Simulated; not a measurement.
# CH₅AlBBrO: one molecule under many settings

Aim: run CH₅AlBBrO under a spread of inputs, and see what each costs and gives.

Computed with an electronic-structure code, Gaussian basis. Level: the settings change from run to run.

## (1) The relaxed structure

The geometry comes from an earlier relaxation with PBE0-D4 in a triple-zeta def2 set; it is a stationary point, not always the lowest conformer.

10 atoms, charge 0, spin multiplicity 1.

Atoms are counted from 1 here; the program's logs count them from 0.

Bond lengths: B1–C2 1.574 Å, B1–Br3 2.011 Å, B1–H6 1.196 Å, B1–H7 1.274 Å, C2–O4 1.254 Å, C2–H8 1.098 Å, O4–Al5 1.867 Å, Al5–H7 1.810 Å, Al5–H9 1.576 Å, Al5–H10 1.572 Å. Angles: C2–B1–Br3 100.2°, C2–B1–H6 117.8°, C2–B1–H7 108.7°, Br3–B1–H6 114.4°, Br3–B1–H7 108.1°, H6–B1–H7 107.2°, B1–C2–O4 120.3°, B1–C2–H8 123.6°, O4–C2–H8 115.9°, C2–O4–Al5 106.0°, O4–Al5–H7 90.9°, O4–Al5–H9 110.2°, O4–Al5–H10 111.4°, H7–Al5–H9 103.3°, H7–Al5–H10 104.8°, H9–Al5–H10 128.6°, B1–H7–Al5 113.9°.

## (2) wB97X-V/x2c-TZVPPall

This run has atoms shaken by 0.03 Å.

The input, in.yaml:

```yaml
crystal:
  periodic: [false, false, false]
  atoms:
    - {symbol: B, position_ang: [-0.103074, -0.542945, 1.037058]}
    - {symbol: C, position_ang: [-1.040519, -0.492872, -0.176045]}
    - {symbol: Br, position_ang: [0.784069, -2.305402, 0.871956]}
    - {symbol: O, position_ang: [-0.870037, 0.107356, -1.253809]}
    - {symbol: Al, position_ang: [0.708555, 1.105681, -0.866097]}
    - {symbol: H, position_ang: [-0.468312, -0.276664, 2.130194]}
    - {symbol: H, position_ang: [0.773645, 0.412345, 0.812536]}
    - {symbol: H, position_ang: [-2.005156, -1.214042, -0.167268]}
    - {symbol: H, position_ang: [0.362390, 2.590519, -0.627246]}
    - {symbol: H, position_ang: [1.955680, 0.506472, -1.689053]}
basis:
  gaussian: {orbitals: x2c-TZVPPall}
hamiltonian: {xc: {name: wB97X-V}}
output: {forces: true}
```

Command:

```console
$ dft run in.yaml --threads 4 --pin off --events-out ev --progress --plain --max-ram 10444MiB
```

Standard output:

```text
Functional definition: wB97X-V
  name "wB97X-V"
  cite "Mardirossian & Head-Gordon, Phys. Chem. Chem. Phys. 16, 9904 (2014) doi:10.1039/C3CP54374A"
  cite "Becke, J. Chem. Phys. 107, 8554 (1997) doi:10.1063/1.475007"
  cite "Vydrov & Van Voorhis, J. Chem. Phys. 133, 244103 (2010) doi:10.1063/1.3521275"
  parameter omega = 0.3/bohr
  parameter cx = 0.167
  parameter cx1 = 0.603
  parameter cx2 = 1.194
  parameter css0 = 0.556
  parameter css1 = -0.257
  parameter cos0 = 1.219
  parameter cos1 = -1.850
  parameter b = 6.0
  parameter c = 0.01
  exchange = spin_sum(e_x_unif_sr(omega)*poly(b97_u_x, 1 - cx, cx1, cx2)) + cx*exact_x_sr(omega) + exact_x_lr(omega)
  correlation = spin_sum(e_c_pw_same_spin*poly(b97_u_same, css0, css1))
      + integral(e_c_pw_opposite_spin*poly(b97_u_opposite, cos0, cos1)) + vv10(b, c)
1486 factors; their error is unknown
331 factors; integrals over basis functions are off by at most 2.0e-5 eV
mean field evaluation 1: about -81365.0250 eV, gradient 3.5e1 eV
mean field evaluation 2: about -81365.0802 eV, gradient 3.8e1 eV
mean field evaluation 4: about -81367.3347 eV, gradient 2.0e0 eV
mean field evaluation 8: about -81367.3504 eV, gradient 4.9e-2 eV
mean field evaluation 16: about -81367.5318 eV, gradient 3.0e-4 eV
mean field -81367.53183664 eV, -2990.2016421026 hartree, gradient 5.5e-5 eV, S^2 0.000000; 0 other end points of the search recorded, 0 dependent functions left out
the calculation of the forces begins
reference -81367.53183429 eV, -2990.2016420164 hartree; 36, 36 occupied and 217, 217 virtual orbitals, 1486 factors
Total energy: -81367.53183429 eV, -2990.2016420164 hartree
Relativity: scalar
Atom 0 at    -0.103074    -0.542945     1.037058 Å, force     1.673056     1.180278     0.399125 eV/Å
Atom 1 at    -1.040519    -0.492872    -0.176045 Å, force    -4.023931    -2.749725    -0.752306 eV/Å
Atom 2 at     0.784069    -2.305402     0.871956 Å, force     0.066657    -0.210706    -0.071623 eV/Å
Atom 3 at    -0.870037     0.107356    -1.253809 Å, force     0.782236     0.613124     0.436004 eV/Å
Atom 4 at     0.708555     1.105681    -0.866097 Å, force     0.562217    -0.634132    -0.401209 eV/Å
Atom 5 at    -0.468312    -0.276664     2.130194 Å, force    -0.444217    -0.027887     0.142079 eV/Å
Atom 6 at     0.773645     0.412345     0.812536 Å, force     0.065858    -0.219883    -0.086521 eV/Å
Atom 7 at    -2.005156    -1.214042    -0.167268 Å, force     1.862442     1.479277    -0.049048 eV/Å
Atom 8 at     0.362390     2.590519    -0.627246 Å, force    -0.128635     0.383032     0.078056 eV/Å
Atom 9 at     1.955680     0.506472    -1.689053 Å, force    -0.415683     0.186623     0.305444 eV/Å
Dipole moment:    -0.355878     0.247269    -0.100225 e Å
```

Run time: 14 s. Hardware: 4 threads of Arm Neoverse V1, shared host; peak memory 1 GiB.

Largest force 4.931 eV/Å, dipole 2.14 D.

## (3) revPBE/ANO-RCC-VTZP

Options: density fitting with cc-pVTZ-jkfit, D3(BJ) dispersion, the search for lower states set to light.

The input, in.yaml:

```yaml
crystal:
  periodic: [false, false, false]
  atoms:
    - {symbol: B, position_ang: [-0.070345, -0.483821, 1.027645]}
    - {symbol: C, position_ang: [-1.079885, -0.541645, -0.178735]}
    - {symbol: Br, position_ang: [0.764732, -2.307386, 0.879730]}
    - {symbol: O, position_ang: [-0.862091, 0.124879, -1.218415]}
    - {symbol: Al, position_ang: [0.698398, 1.095825, -0.890373]}
    - {symbol: H, position_ang: [-0.509410, -0.228792, 2.110447]}
    - {symbol: H, position_ang: [0.825511, 0.384616, 0.769229]}
    - {symbol: H, position_ang: [-1.957059, -1.202027, -0.207128]}
    - {symbol: H, position_ang: [0.351470, 2.607389, -0.612336]}
    - {symbol: H, position_ang: [1.921779, 0.499863, -1.677165]}
basis:
  gaussian: {orbitals: ANO-RCC-VTZP, fitting: {mean_field: cc-pVTZ-jkfit}}
hamiltonian: {xc: {name: revPBE}, dispersion: d3bj}
scf: {lower_state_search: light}
```

The command is unchanged.

Standard output:

```text
Functional definition: revPBE
  name "revPBE"
  cite "Zhang & Yang, Phys. Rev. Lett. 80, 890 (1998) doi:10.1103/PhysRevLett.80.890"
  cite "Perdew, Burke & Ernzerhof, Phys. Rev. Lett. 77, 3865 (1996) doi:10.1103/PhysRevLett.77.3865"
  parameter kappa = 1.245
  parameter beta = 0.06672455060314922
  exchange = pbe_x(kappa = kappa, mu = beta*pi^2/3)
  correlation = pbe_c(beta = beta)
715 factors; integrals over basis functions are off by at most 1.2e0 eV
mean field evaluation 1: about -81359.3033 eV, gradient 6.4e1 eV
mean field evaluation 2: about -81328.3425 eV, gradient 1.3e2 eV
mean field evaluation 4: about -81367.9811 eV, gradient 2.5e1 eV
mean field evaluation 8: about -81369.2330 eV, gradient 2.7e-1 eV
mean field evaluation 16: about -81369.2332 eV, gradient 7.5e-5 eV
mean field -81369.23321347 eV, -2990.2641665479 hartree, gradient 7.5e-5 eV, S^2 0.000000; 0 other end points of the search recorded, 0 dependent functions left out
reference -81369.23330102 eV, -2990.2641697651 hartree; 36, 36 occupied and 201, 201 virtual orbitals, 715 factors
Total energy: -81369.81764627 eV, -2990.2856440569 hartree
Relativity: scalar
```

It took 4.6 s on 4 threads of Arm Neoverse V1, shared host.

## (4) LC-wPBE/cc-pVTZ-DK

Options: atoms shaken by 0.03 Å, relativity set to scalar, the search for lower states set to full.

The input, in.yaml:

```yaml
crystal:
  periodic: [false, false, false]
  atoms:
    - {symbol: B, position_ang: [-0.062493, -0.487025, 1.010644]}
    - {symbol: C, position_ang: [-1.102148, -0.521916, -0.191579]}
    - {symbol: Br, position_ang: [0.714865, -2.324194, 0.888297]}
    - {symbol: O, position_ang: [-0.811901, 0.179031, -1.202736]}
    - {symbol: Al, position_ang: [0.698893, 1.102050, -0.885139]}
    - {symbol: H, position_ang: [-0.547320, -0.295426, 2.077549]}
    - {symbol: H, position_ang: [0.845881, 0.414392, 0.765581]}
    - {symbol: H, position_ang: [-1.942961, -1.131459, -0.186535]}
    - {symbol: H, position_ang: [0.369716, 2.575318, -0.609259]}
    - {symbol: H, position_ang: [1.921835, 0.451498, -1.637732]}
basis:
  gaussian: {orbitals: cc-pVTZ-DK}
hamiltonian: {xc: {name: LC-wPBE}, pseudopotentials: {relativity: scalar}}
scf: {lower_state_search: full}
output: {forces: true}
```

The command is unchanged.

Standard output:

```text
Functional definition: LC-wPBE
  name "LC-wPBE"
  cite "Vydrov & Scuseria, J. Chem. Phys. 125, 234109 (2006) doi:10.1063/1.2409292"
  cite "Heyd & Scuseria, J. Chem. Phys. 120, 7274 (2004) doi:10.1063/1.1668634"
  cite "Ernzerhof & Perdew, J. Chem. Phys. 109, 3313 (1998) doi:10.1063/1.476928"
  cite "Perdew, Burke & Ernzerhof, Phys. Rev. Lett. 77, 3865 (1996) doi:10.1103/PhysRevLett.77.3865"
  parent pbe
  parameter omega = 0.4/bohr
  exchange = pbe_x_sr(omega) + exact_x_lr(omega)
  correlation = pbe_c
1492 factors; their error is unknown
464 factors; integrals over basis functions are off by at most 4.0e-5 eV
mean field evaluation 1: about -81360.2768 eV, gradient 3.6e1 eV
mean field evaluation 2: about -81360.2964 eV, gradient 4.1e1 eV
mean field evaluation 4: about -81362.7257 eV, gradient 1.7e0 eV
mean field evaluation 8: about -81362.7325 eV, gradient 1.2e-1 eV
mean field evaluation 16: about -81362.7068 eV, gradient 8.5e-4 eV
mean field -81362.70679706 eV, -2990.0243251687 hartree, gradient 7.7e-5 eV, S^2 0.000000; 0 other end points of the search recorded, 0 dependent functions left out
the calculation of the forces begins
reference -81362.70679707 eV, -2990.0243251690 hartree; 36, 36 occupied and 201, 201 virtual orbitals, 1492 factors
Total energy: -81362.70679707 eV, -2990.0243251690 hartree
Relativity: scalar
Atom 0 at    -0.062493    -0.487025     1.010644 Å, force    -0.096288    -0.089907    -0.149254 eV/Å
Atom 1 at    -1.102148    -0.521916    -0.191579 Å, force     2.996787     2.006308     0.090983 eV/Å
Atom 2 at     0.714865    -2.324194     0.888297 Å, force     0.084449     0.104062    -0.060774 eV/Å
Atom 3 at    -0.811901     0.179031    -1.202736 Å, force    -1.747663    -1.205609     0.076909 eV/Å
Atom 4 at     0.698893     1.102050    -0.885139 Å, force     1.073175    -0.135541     0.010833 eV/Å
Atom 5 at    -0.547320    -0.295426     2.077549 Å, force     0.073941     0.236762     0.157467 eV/Å
Atom 6 at     0.845881     0.414392     0.765581 Å, force    -0.391581    -0.479721     0.255588 eV/Å
Atom 7 at    -1.942961    -1.131459    -0.186535 Å, force    -1.861939    -1.131348    -0.466284 eV/Å
Atom 8 at     0.369716     2.575318    -0.609259 Å, force    -0.081764     0.583146     0.078675 eV/Å
Atom 9 at     1.921835     0.451498    -1.637732 Å, force    -0.049117     0.111848     0.005857 eV/Å
Dipole moment:    -0.448786     0.263976    -0.180442 e Å
```

Run time: 5.5 s. Hardware: 4 threads of Arm Neoverse V1, shared host.

Largest force 3.608 eV/Å, dipole 2.65 D.

## (5) rPW86-PBE/def2-SVP

Set apart from the defaults: unrestricted orbitals, atoms shaken by 0.03 Å, finite nuclei.

The input, in.yaml:

```yaml
crystal:
  periodic: [false, false, false]
  atoms:
    - {symbol: B, position_ang: [-0.041666, -0.488379, 1.023456]}
    - {symbol: C, position_ang: [-1.113332, -0.604849, -0.211365]}
    - {symbol: Br, position_ang: [0.777860, -2.305187, 0.876364]}
    - {symbol: O, position_ang: [-0.847273, 0.139622, -1.236310]}
    - {symbol: Al, position_ang: [0.719387, 1.124364, -0.880313]}
    - {symbol: H, position_ang: [-0.504793, -0.240040, 2.072088]}
    - {symbol: H, position_ang: [0.791894, 0.373215, 0.815678]}
    - {symbol: H, position_ang: [-1.928236, -1.226335, -0.227471]}
    - {symbol: H, position_ang: [0.333772, 2.591566, -0.642607]}
    - {symbol: H, position_ang: [1.928303, 0.526988, -1.673707]}
basis:
  gaussian: {orbitals: def2-SVP, nuclear_model: gaussian}
magnetization: {spin_polarized: true, initial_magnetization: 0}
hamiltonian: {xc: {name: rPW86-PBE}}
output: {forces: true}
```

Launched as before.

Standard output:

```text
Functional definition: rPW86-PBE
  name "rPW86-PBE"
  cite "Murray, Lee & Langreth, J. Chem. Theory Comput. 5, 2754 (2009) doi:10.1021/ct900365q"
  cite "Perdew, Burke & Ernzerhof, Phys. Rev. Lett. 77, 3865 (1996) doi:10.1103/PhysRevLett.77.3865"
  parent pbe
  exchange = rpw86_x
  correlation = pbe_c
1283 factors; their error is unknown
mean field evaluation 1: about -80502.3933 eV, gradient 3.9e1 eV
mean field evaluation 2: about -80484.6116 eV, gradient 7.4e1 eV
mean field evaluation 4: about -80509.8167 eV, gradient 1.1e1 eV
mean field evaluation 8: about -80510.3099 eV, gradient 1.4e-1 eV
mean field evaluation 16: about -80510.2186 eV, gradient 3.8e-4 eV
mean field -80510.21859268 eV, -2958.6959614949 hartree, gradient 1.2e-5 eV, S^2 0.000000; 0 other end points of the search recorded, 0 dependent functions left out
the calculation of the forces begins
reference -80510.21870706 eV, -2958.6959656983 hartree; 36, 36 occupied and 81, 81 virtual orbitals, 1283 factors
Total energy: -80510.21870706 eV, -2958.6959656983 hartree
Atom 0 at    -0.041666    -0.488379     1.023456 Å, force    -1.632139    -0.864321    -1.010743 eV/Å
Atom 1 at    -1.113332    -0.604849    -0.211365 Å, force     4.378348     3.468661     0.590787 eV/Å
Atom 2 at     0.777860    -2.305187     0.876364 Å, force     0.370164    -0.646420    -0.012214 eV/Å
Atom 3 at    -0.847273     0.139622    -1.236310 Å, force    -0.846354    -0.947745     0.199317 eV/Å
Atom 4 at     0.719387     1.124364    -0.880313 Å, force    -0.030965    -0.570260     0.017673 eV/Å
Atom 5 at    -0.504793    -0.240040     2.072088 Å, force    -0.355234     0.157178     1.002517 eV/Å
Atom 6 at     0.791894     0.373215     0.815678 Å, force     0.798966     0.879920    -0.490136 eV/Å
Atom 7 at    -1.928236    -1.226335    -0.227471 Å, force    -2.792566    -2.087892    -0.408553 eV/Å
Atom 8 at     0.333772     2.591566    -0.642607 Å, force    -0.102023     0.682125     0.164901 eV/Å
Atom 9 at     1.928303     0.526988    -1.673707 Å, force     0.211803    -0.071247    -0.053550 eV/Å
Dipole moment:    -0.270860     0.193711    -0.129188 e Å
```

Wall time 7 s (4 threads of Arm Neoverse V1, shared host).

Largest force 5.617 eV/Å, dipole 1.72 D, ⟨S²⟩ 0.000.

(Part 1 of 2 ends here.)
